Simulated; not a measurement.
# InHg: response to strain

InHg is deformed so: zz strain of -2 %. What stress and forces result, by LAPW, PAW and all-electron datasets made for the crystal?

Computed with an electronic-structure code (DFT PBEsol, scalar-relativistic, unless a step's input says otherwise).

## Step 1: Starting point

It takes space group R-3m (No. 166, trigonal). Conventional cell: a = 3.572 Å, b = 3.572 Å, c = 13.168 Å, α = 90.00°, β = 90.00°, γ = 120.00°. In (site symmetry -3m) has 6 Hg at 3.01 Å as nearest neighbours. Hg (site symmetry -3m) is surrounded by 6 In at 3.01 Å.

As a file:

```cif
data_structure
_symmetry_space_group_name_H-M 'P 1'
_symmetry_Int_Tables_number 1
_cell_length_a 4.8497
_cell_length_b 4.8497
_cell_length_c 4.8497
_cell_angle_alpha 43.218
_cell_angle_beta 43.218
_cell_angle_gamma 43.218
_cell_volume 48.50
loop_
_atom_site_label
_atom_site_type_symbol
_atom_site_fract_x
_atom_site_fract_y
_atom_site_fract_z
_atom_site_occupancy
In1 In 0.50000 0.50000 0.50000 1
Hg1 Hg 0.00000 0.00000 0.00000 1
```

Atoms are numbered in the order of the input: In1, Hg2.

## Step 2: The deformed structure

Space group R-3m before, R-3m after.

## Step 3: LAPW, all electrons

input.yaml

```yaml
crystal:
  lattice:
    - [1.7860015713, 1.031148488, 4.3015434]
    - [-1.7860015713, 1.031148488, 4.3015434]
    - [0.0, -2.062296976, 4.3015434]
  atoms:
    - { symbol: In, position: [0.5, 0.5, 0.5] }
    - { symbol: Hg, position: [0.0, 0.0, 0.0] }
kpoints:
  mp_grid: { grid: [11, 11, 11] }
  band_path:
    path:
      - [0.0, 0.0, 0.0]
      - [0.5, 0.5, 0.5]
      - [0.7950241811, 0.2049758189, 0.5]
      - [0.5, -0.2049758189, 0.2049758189]
      - [0.5, 0.0, 0.0]
      - [0.0, 0.0, 0.0]
      - [0.3524879095, -0.3524879095, 0.0]
      - [0.6475120905, 0.0, 0.3524879095]
      - [0.5, 0.0, 0.5]
    npoints: 5
scf:
  occupations: { method: fermi_dirac, width: 0.05 }
hamiltonian:
  xc: pbesol
  pseudopotentials: { kind: all_electron, lapw: { basis_error: 0.001 } }
output:
  forces: true
  stress: true
  eigenvalues: true
```

Run with:

```bash
$ dft run input.yaml --threads 1 --pin off --max-ram 3072MiB --backend cpu --events-out ev --progress --plain --runs-dir out
```

Standard output:

```text
LAPW: plane waves up to 7.712 Å⁻¹, error target 1.0e-3 eV per atom; small_component_spin mean_spin; In in spheres of 1.479 Å, 21 of its electrons in bands, Dirac shells []; Hg in spheres of 1.501 Å, 34 of its electrons in bands, Dirac shells []
Engine: dft
Pseudopotentials: kind: all_electron
Pseudopotential: In, LAPW, valence charge 21, Koelling and Harmon's equation, gaussian nucleus
Pseudopotential: Hg, LAPW, valence charge 34, Koelling and Harmon's equation, gaussian nucleus
Functional definition: PBEsol
  exchange = pbesol_x
  correlation = pbesol_c
Crystal: 2 atoms, lattice volume = 47.531 Å³
Basis set: ecut = 226.62736942216864 eV, 383 PW (Γ), FFT grids on a1−a3, a2−a3, a3, exchange–correlation at level 2
Bands: 33, of which v1, the nominal top of the filled ones, is band 28 counted from 1 (27 counted from 0)
Symmetry: 12 space group operations
Space group: R-3m (ITA 166), of the structure as read, at distance tolerance 3.6e-5 Å
k-points: 146 of 1331
Non-local potential: In, projectors of the file, none
Non-local potential: Hg, projectors of the file, none
Initial density: superposition of atomic densities (chi_scale 0.1, normalization cell, long waves kept (reshape's long-wave potential 0.00 eV rms))
Initial wavefunctions: plane waves of lowest kinetic energy (no species holds an atomic orbital)
Functional: x = pbesol(κ = 0.804, μ = 0.12345679012345678), c = pbesol(β = 0.046)
iter 1 solved again at ethr=2.49e-4 eV; its pass at ethr=1.00e-1 eV (dr2=1.37e-1 eV) is discarded
SCF iter   1: F=—  HF=-693658.249487 eV  |F-HF|=—  |Δ(HF+E_count)|=         —  Δρ=1.45e-2  dr2=1.37e-1  ethr=2.49e-4  ⟨swp⟩=3.0  Hψ=30374  notcnv=0
preconditioner: auto → LDOS  [metal: Δε(μ)=0.030 eV  Ē_g=15.034 eV  σ=0.050 eV  W_gap=0.15  n_scr=14 (ndim 8)  ℏωp=26.9 eV  f_vac=0.020  D(μ)=0.81/eV (n_scr^D=2)  β→1.0]
iter 2 solved again at ethr=4.75e-6 eV; its pass at ethr=2.49e-4 eV (dr2=2.61e-3 eV) is discarded
SCF iter   2: F=—  HF=-693658.238824 eV  |F-HF|=—  |Δ(HF+E_count)|=   1.07e-2  Δρ=2.58e-3  dr2=2.61e-3  ethr=4.75e-6  ⟨swp⟩=2.0  Hψ=25534  notcnv=0
SCF iter   3: F=—  HF=-693658.058275 eV  |F-HF|=—  |Δ(HF+E_count)|=   1.81e-1  Δρ=2.30e-3  dr2=2.67e-3  ethr=4.75e-6  ⟨swp⟩=3.0  Hψ=16426  notcnv=0
SCF iter   4: F=—  HF=-693658.051545 eV  |F-HF|=—  |Δ(HF+E_count)|=   6.73e-3  Δρ=7.57e-4  dr2=2.85e-4  ethr=4.75e-6  ⟨swp⟩=2.0  Hψ=13817  notcnv=0
SCF iter   5: F=—  HF=-693658.051405 eV  |F-HF|=—  |Δ(HF+E_count)|=   1.39e-4  Δρ=2.08e-4  dr2=1.92e-5  ethr=5.17e-7  ⟨swp⟩=2.0  Hψ=13816  notcnv=0
SCF iter   6: F=—  HF=-693658.051420 eV  |F-HF|=—  |Δ(HF+E_count)|=   1.49e-5  Δρ=3.06e-5  dr2=3.88e-7  ethr=3.48e-8  ⟨swp⟩=2.5  Hψ=13908  notcnv=0
SCF iter   7: F=-693658.051418 eV  HF=-693658.051418 eV  |F-HF|=5.13e-8  |Δ(HF+E_count)|=   1.67e-6  Δρ=1.55e-5  dr2=9.24e-8  ethr=7.06e-10  ⟨swp⟩=2.3  Hψ=13862  notcnv=0
SCF 1 converged in 7 iterations: F = -693658.051418 eV  dr2 = 9.24e-8
NSCF: frozen V_eff on 41 k-points
SCF converged after 7 iterations
Free energy (F): -693658.051418 eV
Harris-Foulkes:  -693658.051418 eV  (|F-HF|=5.13e-8)
Internal energy: -693658.044334 eV  (E = F + TS)
E sigma→0 (E₀):  -693658.047876 eV
Entropy (-TS):   -0.007084 eV (-3.542 meV/atom)
Fermi energy:    16.505677 eV
--- Per-component energies (eV) ---
  E_band       = -1924.950161
  E_kinetic    = 778406.311224
  E_xc         = -14268.827449
  E_electrostatic = -1457795.528110  (all electrons and nuclei)
  E_smearing   = -0.007084  (= −TS)
  E_closure    = 0.000000  (closes the sum)
  E_atoms      = -693654.455012  (free atoms, spherical and without spin; not in F)
  Σ components = -693658.051418   (vs F -693658.051418, Δ=0.00e0)
  Basis errors (estimates in eV, not in F): energy 3.1e-4 per atom: plane waves 2.9e-4 (1.6e-4 summed), levels above the bands 9.8e-74, relativity 1.5e-8, radial functions 2.1e-5, core shells 8.0e-7; eigenvalues (radial functions only) 2.4e-6; not estimated: angular momenta, meshes, grids; target (lapw.basis_error) 1.0e-3; muffin-tin radii In 1.479 Å, Hg 1.501 Å
--- Forces (eV/Å), atoms counted from 1 ---
  atom   1  In    -0.00000000     0.00000000     0.00000000
  atom   2  Hg    -0.00000000     0.00000000    -0.00000000
  max |Σ_I F_I| component: 2.10e-30 eV/Å
--- Stress (GPa, compression-positive) ---
        1.380656       0.000000       0.000000
        0.000000       1.380656       0.000000
        0.000000       0.000000       2.189280
  P = ⅓ Tr σ = 1.6502 GPa (16.502 kbar)
--- Band table (eV; the first three rows and the last of 146) ---
  k-point 0: bands = ["-98.8737", "-98.8409", "-76.8698", "-76.8698", "-76.8691", "-76.8680", "-76.8643", "-76.8643", "-76.8607", "-57.3698", "-57.3698", "-57.3495", "-47.2830", "-47.2319", "-47.2319", "1.8688", "1.8850", "1.8850", "1.9766", "1.9766", "6.6078", "8.9215", "9.2685", "9.2685", "9.4898", "9.4898", "15.5320", "17.3374", "22.9152", "22.9152", "25.8852", "26.7926", "27.0861"]
  k-point 1: bands = ["-98.8737", "-98.8409", "-76.8698", "-76.8698", "-76.8691", "-76.8680", "-76.8643", "-76.8643", "-76.8607", "-57.3700", "-57.3699", "-57.3495", "-47.2830", "-47.2324", "-47.2320", "1.8752", "1.8869", "1.8986", "1.9705", "1.9783", "6.7564", "8.9571", "9.2441", "9.3078", "9.4269", "9.4675", "15.5849", "17.5506", "21.8560", "22.7574", "25.4613", "25.9826", "26.5134"]
  k-point 2: bands = ["-98.8737", "-98.8409", "-76.8698", "-76.8698", "-76.8691", "-76.8680", "-76.8643", "-76.8643", "-76.8607", "-57.3704", "-57.3700", "-57.3495", "-47.2829", "-47.2337", "-47.2324", "1.8668", "1.9165", "1.9317", "1.9548", "1.9868", "7.1910", "9.0060", "9.2204", "9.2922", "9.3903", "9.4327", "15.6677", "18.1166", "19.9480", "22.4083", "24.0660", "24.9144", "25.4750"]
  k-point 145: bands = ["-98.8736", "-98.8410", "-76.8698", "-76.8698", "-76.8691", "-76.8680", "-76.8643", "-76.8643", "-76.8607", "-57.3700", "-57.3699", "-57.3495", "-47.2831", "-47.2324", "-47.2321", "1.8984", "1.9159", "1.9209", "1.9927", "2.0039", "8.6548", "8.7462", "9.1950", "9.2029", "9.4187", "9.5709", "9.7681", "22.0666", "23.1134", "24.3385", "26.0951", "26.6938", "27.2386"]
```

Wall time 49 s (1 thread of Arm Neoverse V2, shared host); peak memory 0.66 GiB.

This run gives: pressure 1.65 GPa; no gap.

## Step 4: PAW on the default files

input.yaml

```yaml
crystal:
  lattice:
    - [1.7860015713, 1.031148488, 4.3015434]
    - [-1.7860015713, 1.031148488, 4.3015434]
    - [0.0, -2.062296976, 4.3015434]
  atoms:
    - { symbol: In, position: [0.5, 0.5, 0.5] }
    - { symbol: Hg, position: [0.0, 0.0, 0.0] }
kpoints:
  mp_grid: { grid: [11, 11, 11] }
scf:
  occupations: { method: fermi_dirac, width: 0.05 }
hamiltonian:
  xc: pbesol
  pseudopotentials: { kind: paw }
output:
  forces: true
  stress: true
  eigenvalues: true
  efg: { contact_densities: true }
```

Run with:

```bash
$ dft run input.yaml --threads 1 --pin off --max-ram 3072MiB --backend cpu --events-out ev --progress --plain --runs-dir out
```

Standard output:

```text
In, Hg: output.efg is read without spin–orbit coupling, which moves field gradients at and beside such atoms by some per cent and up to a factor of two; PAW files take it under magnetization.noncollinear and magnetization.spin_orbit
Engine: dft
Pseudopotentials: kind: paw
Pseudopotential: In, paw, valence charge 13, recommended cutoff 420 eV (normal)
Pseudopotential: Hg, paw, valence charge 20, recommended cutoff 420 eV (normal)
Functional definition: PBEsol
  exchange = pbesol_x
  correlation = pbesol_c
Crystal: 2 atoms, lattice volume = 47.531 Å³
Basis set: ecut = 420 eV, 909 PW (Γ), exchange–correlation on 64×64×64 points (8 copies of the dense FFT grid, shifted against one another)
Bands: 21, of which v1, the nominal top of the filled ones, is band 17 counted from 1 (16 counted from 0)
Symmetry: 12 space group operations
Space group: R-3m (ITA 166), of the structure as read, at distance tolerance 3.6e-5 Å
k-points: 146 of 1331
Non-local potential: In, projectors of the file, l = 0: 2, l = 1: 2, l = 2: 2, l = 3: 2
Non-local potential: Hg, projectors of the file, l = 0: 3, l = 1: 2, l = 2: 2, l = 3: 1
PAW form: soft (Blöchl's): semilocal exchange-correlation on the pseudo side does not see the compensation charge
PAW frozen core: In, regenerated for the run's functional, and the local potential with it (the file was generated under x = pbe(κ = 0.804, μ = 0.2195149727645171), c = pbe(β = 0.06672455060314922))
PAW frozen core: Hg, regenerated for the run's functional, and the local potential with it (the file was generated under x = pbe(κ = 0.804, μ = 0.2195149727645171), c = pbe(β = 0.06672455060314922))
PAW one-centre angular grid: In, 590 points (default); XC on 64 Gauss nodes
PAW one-centre angular grid: Hg, 590 points (default); XC on 64 Gauss nodes
Initial density: superposition of atomic densities (neutral atoms: chi_scale 0, normalization atom), corrected by the library's trained network
Initial wavefunctions: pseudopotential atomic-orbital guess
Functional: x = pbesol(κ = 0.804, μ = 0.12345679012345678), c = pbesol(β = 0.046)
SCF iter   1: F=—  HF=-19193.484827 eV  |F-HF|=—  |Δ(HF+E_count)|=         —  Δρ=3.80e-3  dr2=7.66e-3  ethr=1.77e-3  ⟨swp⟩=6.0  Hψ=13543  notcnv=0
preconditioner: auto → Kerker (q_TF=auto, 2.567 Å⁻¹)  [metal: Δε(μ)=0.013 eV  Ē_g=14.474 eV  σ=0.050 eV  W_gap=0.07  n_scr=14 (ndim 8)  ℏωp=26.9 eV  f_vac=0.000  D(μ)=0.88/eV (n_scr^D=2)]
SCF iter   2: F=—  HF=-19193.482811 eV  |F-HF|=—  |Δ(HF+E_count)|=   2.02e-3  Δρ=1.52e-3  dr2=1.49e-3  ethr=2.32e-5  ⟨swp⟩=2.7  Hψ=6048  notcnv=0  defer=1
SCF iter   3: F=—  HF=-19193.482292 eV  |F-HF|=—  |Δ(HF+E_count)|=   5.19e-4  Δρ=4.97e-4  dr2=1.45e-4  ethr=4.50e-6  ⟨swp⟩=2.1  Hψ=4453  notcnv=0  defer=3
SCF iter   4: F=—  HF=-19193.482259 eV  |F-HF|=—  |Δ(HF+E_count)|=   3.34e-5  Δρ=1.21e-4  dr2=1.01e-5  ethr=4.40e-7  ⟨swp⟩=2.7  Hψ=4797  notcnv=0  defer=3
SCF iter   5: F=—  HF=-19193.482262 eV  |F-HF|=—  |Δ(HF+E_count)|=   2.78e-6  Δρ=5.45e-5  dr2=1.23e-6  ethr=3.07e-8  ⟨swp⟩=2.0  Hψ=4022  notcnv=0  defer=3
SCF iter   6: F=—  HF=-19193.482262 eV  |F-HF|=—  |Δ(HF+E_count)|=   2.22e-7  Δρ=1.57e-5  dr2=1.13e-7  ethr=3.74e-9  ⟨swp⟩=2.0  Hψ=4991  notcnv=0  defer=3
SCF iter   7: F=-19193.482262 eV  HF=-19193.482262 eV  |F-HF|=1.56e-9  |Δ(HF+E_count)|=   1.76e-9  Δρ=3.38e-6  dr2=6.67e-9  ethr=3.03e-10  ⟨swp⟩=5.3  Hψ=10629  notcnv=0
SCF 1 converged in 7 iterations: F = -19193.482262 eV  dr2 = 6.67e-9
SCF converged after 7 iterations
Free energy (F): -19193.482262 eV
Harris-Foulkes:  -19193.482262 eV  (|F-HF|=1.56e-9)
Internal energy: -19193.475177 eV  (E = F + TS)
E sigma→0 (E₀):  -19193.478719 eV
Entropy (-TS):   -0.007085 eV (-3.542 meV/atom)
Fermi energy:    13.137789 eV
--- Per-component energies (eV) ---
  E_band       = -418.125278
  E_kinetic    = 847.379805
  E_local      = -3728.073860  (includes V_loc(G=0)·N_el)
  E_nonlocal   = 442.560263
  E_hartree    = 1563.387782
  E_xc         = -434.028349
  E_vxc        = -363.551150  (∫ρ·V_xc dr)
  E_paw        = -13882.328561  (= ΣΔE_a)
  E_vpaw       = -743.213194  (= ΣTr[D̂ρ^β])
  E_aug_tail   = 0.000920  (compensation charges beyond the density's cutoff)
  E_ewald      = -4002.937732
  E_core_change = 0.564554  (= ΣΔE_core)
  E_smearing   = -0.007085  (= −TS)
  E_closure    = 0.000000  (closes the sum)
  Σ components = -19193.482262   (vs F -19193.482262, Δ=0.00e0)
--- Forces (eV/Å), atoms counted from 1 ---
  atom   1  In     0.00000000    -0.00000000    -0.00000000
  atom   2  Hg     0.00000000     0.00000000    -0.00000000
  max |Σ_I F_I| component: 2.10e-29 eV/Å
--- Stress (GPa, compression-positive) ---
        1.371860       0.000000       0.000000
        0.000000       1.371860       0.000000
        0.000000       0.000000       2.172914
  P = ⅓ Tr σ = 1.6389 GPa (16.389 kbar)
--- PAW observables at the nuclei: V_zz in 10²¹ V/m², potentials from the cell's mean, atoms counted from 1 ---
  atom   1  In V_zz =    -7.011857   η = 0.0000   by run symmetry: allowed
            electrostatic potential = -7943.189113 V   contact ρ = 1131410.060247 e/Å³
  atom   2  Hg V_zz =   -17.823482   η = 0.0000   by run symmetry: allowed
            electrostatic potential = -16793.917002 V   contact ρ = 14111894.536005 e/Å³
--- Band table (eV; the first three rows and the last of 146) ---
  k-point 0: bands = ["-102.2467", "-50.6554", "-50.6008", "-50.6008", "-1.4987", "-1.4849", "-1.4849", "-1.3920", "-1.3920", "3.2400", "5.5531", "5.9019", "5.9019", "6.1214", "6.1214", "12.1642", "13.9695", "19.5473", "19.5473", "22.5193", "23.4274"]
  k-point 1: bands = ["-102.2467", "-50.6553", "-50.6013", "-50.6010", "-1.4933", "-1.4821", "-1.4713", "-1.3980", "-1.3903", "3.3885", "5.5887", "5.8774", "5.9411", "6.0586", "6.0992", "12.2171", "14.1827", "18.4880", "19.3893", "22.0949", "22.6165"]
  k-point 2: bands = ["-102.2467", "-50.6552", "-50.6026", "-50.6013", "-1.5026", "-1.4515", "-1.4378", "-1.4137", "-1.3822", "3.8232", "5.6381", "5.8528", "5.9244", "6.0225", "6.0656", "12.2999", "14.7488", "16.5799", "19.0400", "20.6989", "21.5474"]
  k-point 145: bands = ["-102.2467", "-50.6555", "-50.6013", "-50.6010", "-1.4713", "-1.4520", "-1.4492", "-1.3757", "-1.3644", "5.2869", "5.3784", "5.8281", "5.8362", "6.0509", "6.2027", "6.4000", "18.6983", "19.7449", "20.9707", "22.7270", "23.3259"]
```

Run time: 9.2 s. Hardware: 1 thread of Arm Neoverse V2, shared host; peak memory 0.47 GiB.

Read from it: pressure 1.64 GPa; no gap; Vzz In1 -7.01 (η = 0.00), Hg2 -17.82 (η = 0.00) (10²¹ V/m²).

(Continued in part 2 of 2.)
